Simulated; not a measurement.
# BePd: response to strain, part 2 of 2

BePd is deformed so: equal xx and yy strain of -2 %. What stress and forces result, by LAPW, PAW and all-electron datasets made for the crystal?

DFT LDA; a database cell (COD). «Crystal datasets» are all-electron PAW datasets made for this crystal. Earlier steps stand in the parts before.

## Step 5: All-electron PAW on datasets made for the crystal

Contents of input.yaml:

```yaml
crystal:
  lattice:
    - [2.75674, 0.0, 0.0]
    - [0.0, 2.75674, 0.0]
    - [0.0, 0.0, 2.813]
  atoms:
    - { symbol: Be, position: [0.0, 0.0, 0.0] }
    - { symbol: Pd, position: [0.5, 0.5, 0.5] }
kpoints:
  mp_grid: { grid: [12, 12, 12] }
scf:
  occupations: { method: fermi_dirac, width: 0.08 }
hamiltonian:
  xc: lda
  pseudopotentials: { kind: all_electron, datasets: crystal }
output:
  forces: true
  stress: true
  eigenvalues: true
  efg: { contact_densities: true }
```

Command:

```bash
$ dft run input.yaml --threads 1 --pin off --max-ram 3072MiB --backend cpu --events-out ev --progress --plain --runs-dir out
```

The program printed:

```text
hamiltonian.pseudopotentials.datasets: crystal makes datasets for this crystal and solves the spheres of its atoms anew in each pass: cutoff 280.0 eV, the density's 1120.0 eV; for an error of 0.50 meV an atom under PBE, 1.0 meV for the cell; an energy difference from a run of another recipe may be off by several times the error for the cell, under r2SCAN by more, where some 0.1 meV an atom stays at smaller errors; Be in spheres of 1.027 Å, 2 of its electrons in bands; Pd in spheres of 1.376 Å, 10 of its electrons in bands, 8 on its site; only band paths and densities of states list, in semicore columns, the levels of the semicore shells that are solved separately: 4s of Pd, 4p of Pd
Pd: output.efg is read without spin–orbit coupling, which moves field gradients at and beside such atoms by some per cent and up to a factor of two; PAW files take it under magnetization.noncollinear and magnetization.spin_orbit
Engine: dft
Pseudopotentials: kind: all_electron
Pseudopotential: Be, paw, valence charge 2, recommended cutoff 280 eV (normal), Koelling and Harmon's equation, gaussian nucleus
Pseudopotential: Pd, paw, valence charge 18, recommended cutoff 280 eV (normal), Koelling and Harmon's equation, gaussian nucleus
Functional definition: SPW92
  exchange = slater_x
  correlation = pw_c
Crystal: 2 atoms, lattice volume = 21.378 Å³
Basis set: ecut = 280 eV, 251 PW (Γ)
Bands: 10, of which v1, the nominal top of the filled ones, is band 6 counted from 1 (5 counted from 0)
Symmetry: 16 space group operations
Space group: P4/mmm (ITA 123), of the structure as read, at distance tolerance 2.8e-5 Å
k-points: 196 of 1728
Non-local potential: Be, projectors of the file, l = 0: 1, l = 1: 1
Non-local potential: Pd, projectors of the file, l = 0: 1, l = 1: 1, l = 2: 2
PAW form: soft (Blöchl's): semilocal exchange-correlation on the pseudo side does not see the compensation charge
PAW one-centre angular grid: Be, 110 points (default); XC on its mesh's 2003 points in the sphere
PAW one-centre angular grid: Pd, 590 points (default); XC on its mesh's 1877 points in the sphere
Initial density: superposition of atomic densities (neutral atoms: chi_scale 0, normalization atom)
Initial wavefunctions: pseudopotential atomic-orbital guess
Functional: x = slater, c = lda
iter 1 solved again at ethr=4.58e-2 eV; its pass at ethr=1.00e-1 eV (dr2=5.50e0 eV) is discarded
SCF iter   1: F=—  HF=-137578.448380 eV  |F-HF|=—  |Δ(HF+E_count)|=         —  Δρ=1.54e-1  dr2=5.75e0  ethr=4.58e-2  ⟨swp⟩=2.0  Hψ=11925  notcnv=0
preconditioner: auto → none  [metal: Δε(μ)=0.024 eV  Ē_g=10.377 eV  σ=0.080 eV  W_gap=0.08  n_scr=6 (ndim 8)  ℏωp=27.8 eV  f_vac=0.002  D(μ)=0.62/eV (n_scr^D=6)  sad-step TF]
iter 2 solved again at ethr=2.53e-3 eV; its pass at ethr=4.58e-2 eV (dr2=3.04e-1 eV) is discarded
SCF iter   2: F=—  HF=-137577.404117 eV  |F-HF|=—  |Δ(HF+E_count)|=    1.04e0  Δρ=3.43e-2  dr2=3.00e-1  ethr=2.53e-3  ⟨swp⟩=2.1  Hψ=7864  notcnv=0  defer=2
SCF iter   3: F=—  HF=-137577.207877 eV  |F-HF|=—  |Δ(HF+E_count)|=   1.96e-1  Δρ=5.51e-3  dr2=2.85e-3  ethr=2.50e-3  ⟨swp⟩=2.1  Hψ=3943  notcnv=0
SCF iter   4: F=—  HF=-137577.247529 eV  |F-HF|=—  |Δ(HF+E_count)|=   3.97e-2  Δρ=1.36e-2  dr2=4.35e-2  ethr=2.37e-5  ⟨swp⟩=3.0  Hψ=6304  notcnv=0
SCF iter   5: F=—  HF=-137577.245382 eV  |F-HF|=—  |Δ(HF+E_count)|=   2.15e-3  Δρ=2.77e-3  dr2=1.88e-3  ethr=2.37e-5  ⟨swp⟩=3.1  Hψ=5132  notcnv=0
SCF iter   6: F=—  HF=-137577.246139 eV  |F-HF|=—  |Δ(HF+E_count)|=   7.57e-4  Δρ=5.91e-4  dr2=8.85e-5  ethr=1.56e-5  ⟨swp⟩=2.0  Hψ=4519  notcnv=0
SCF iter   7: F=—  HF=-137577.246127 eV  |F-HF|=—  |Δ(HF+E_count)|=   1.20e-5  Δρ=1.71e-4  dr2=6.73e-6  ethr=7.38e-7  ⟨swp⟩=2.0  Hψ=3201  notcnv=0
SCF iter   8: F=—  HF=-137577.246126 eV  |F-HF|=—  |Δ(HF+E_count)|=   4.53e-7  Δρ=4.06e-5  dr2=3.84e-7  ethr=5.61e-8  ⟨swp⟩=2.1  Hψ=3220  notcnv=0
SCF iter   9: F=-137577.246126 eV  HF=-137577.246126 eV  |F-HF|=8.73e-11  |Δ(HF+E_count)|=   5.95e-8  Δρ=1.68e-6  dr2=2.97e-10  ethr=3.20e-9  ⟨swp⟩=2.1  Hψ=3213  notcnv=0
SCF 1 converged in 9 iterations: F = -137577.246130 eV  dr2 = 2.97e-10
  Residual-converged pass: ⟨swp⟩=3.1  Hψ=4376  notcnv=0  max |occ|·‖R‖ = 5.2e-6 eV (tolerance 5.3e-6 eV)  dr2=1.59e-10  dr2_onsite=2.23e-10  max |Δocc| = 1.4e-9
SCF converged after 9 iterations
Free energy (F): -137577.246130 eV
Harris-Foulkes:  -137577.246130 eV  (|F-HF|=8.73e-11)
Internal energy: -137577.229654 eV  (E = F + TS)
E sigma→0 (E₀):  -137577.237892 eV
Entropy (-TS):   -0.016475 eV (-8.238 meV/atom)
Past the cutoff: the bands carry plane waves up to 1.75 times it, of which those up to 1.5 times it add -0.000379 eV an atom, each by itself; the spheres take 0.000177 eV an atom off the energy for waves past 1.75 times it
By the cutoff:   a pressure is off by up to 0.008 GPa (1.2 times the spheres' own share and the shells' term, over an atom's volume, and 0.004 GPa: a bound that held against runs at twice the plane waves)
Past the cutoffs: a stress includes 0.0042 GPa for waves and charges beyond them, in addition to the slope of what the spheres take
In the spheres:  the bands' charges fall short by 4.1e-7 e at most (sound up to 1e-3), those of shells solved beside the bands by 3.9e-7 e (sound up to 5e-4)
Fermi energy:    18.876967 eV
--- Per-component energies (eV) ---
  The terms above E_closure are by the made datasets' own strengths, without shells solved beside the bands.
--- Forces (eV/Å), atoms counted from 1 ---
  atom   1  Be     0.00000000     0.00000000     0.00000000
  atom   2  Pd     0.00000000    -0.00000000     0.00000000
  max |Σ_I F_I| component: 1.58e-30 eV/Å
--- Stress (GPa, compression-positive) ---
       -0.133271       0.000000       0.000000
        0.000000      -0.133271       0.000000
        0.000000       0.000000      -1.244033
  P = ⅓ Tr σ = -0.5035 GPa (-5.035 kbar)
  It holds what live shells' own plane waves past their cutoff add
--- PAW observables at the nuclei: V_zz in 10²¹ V/m², potentials from the cell's mean, atoms counted from 1 ---
  atom   1  Be V_zz =    -0.024729   η = 0.0000   by run symmetry: allowed
            electrostatic potential = -250.677388 V   contact ρ = 232.517598 e/Å³
  atom   2  Pd V_zz =    +0.832824   η = 0.0000   by run symmetry: allowed
            electrostatic potential = -7247.946180 V   contact ρ = 862104.729560 e/Å³
--- Band table (eV; the first three rows and the last of 196) ---
  k-point 0: bands = ["8.9142", "12.9215", "12.9854", "16.4318", "16.4318", "16.5297", "23.8231", "24.4206"]
  k-point 1: bands = ["9.0477", "12.9509", "13.0509", "16.3003", "16.3003", "16.5385", "23.3590", "24.6777"]
  k-point 2: bands = ["9.4290", "13.0325", "13.2341", "15.9689", "15.9689", "16.5628", "22.2569", "25.3848"]
  k-point 195: bands = ["12.0873", "12.1619", "12.1619", "17.5874", "17.7111", "23.8369", "24.5269", "24.5586"]
```

Wall time 9.1 s (1 thread of Intel Xeon 6975P-C (Granite Rapids), shared host); peak memory 0.54 GiB.

Read from it: pressure -0.50 GPa; no gap; Vzz Be1 -0.02 (η = 0.00), Pd2 0.83 (η = 0.00) (10²¹ V/m²).

## Step 6: Stress and forces compared

Stress (GPa, compression positive):

| method | xx | yy | zz | yz | xz | xy |
| --- | --- | --- | --- | --- | --- | --- |
| LAPW | -0.14 | -0.14 | -1.25 | 0.00 | 0.00 | 0.00 |
| PAW | -0.10 | -0.10 | -1.21 | 0.00 | 0.00 | 0.00 |
| crystal datasets | -0.13 | -0.13 | -1.24 | 0.00 | 0.00 | 0.00 |

```
          method  pressure (GPa)  Vzz Be1 (10²¹ V/m²)  Vzz Pd2 (10²¹ V/m²)  SCF cycles, all passes
            LAPW           -0.51                    –                    –                       8
             PAW           -0.47                -0.02                 0.86                       6
crystal datasets           -0.50                -0.02                 0.83                       9
```

## Step 7: What came out

This closing draws on all 2 parts.

| quantity | value |
| --- | --- |
| pressure | LAPW -0.51, PAW -0.47, crystal datasets -0.50 GPa |
| largest shear or deviatoric stress (LAPW) | 0.74 GPa |

In words: The largest part of the stress beyond the pressure is 0.74 GPa in size, in the zz component; the atoms are carried along and not relaxed. No run of the undeformed cell stands beside it, so the pressure holds what the given cell had before the change. PAW: stress within 0.04 GPa of LAPW. Crystal datasets: stress within 0.01 GPa of LAPW.
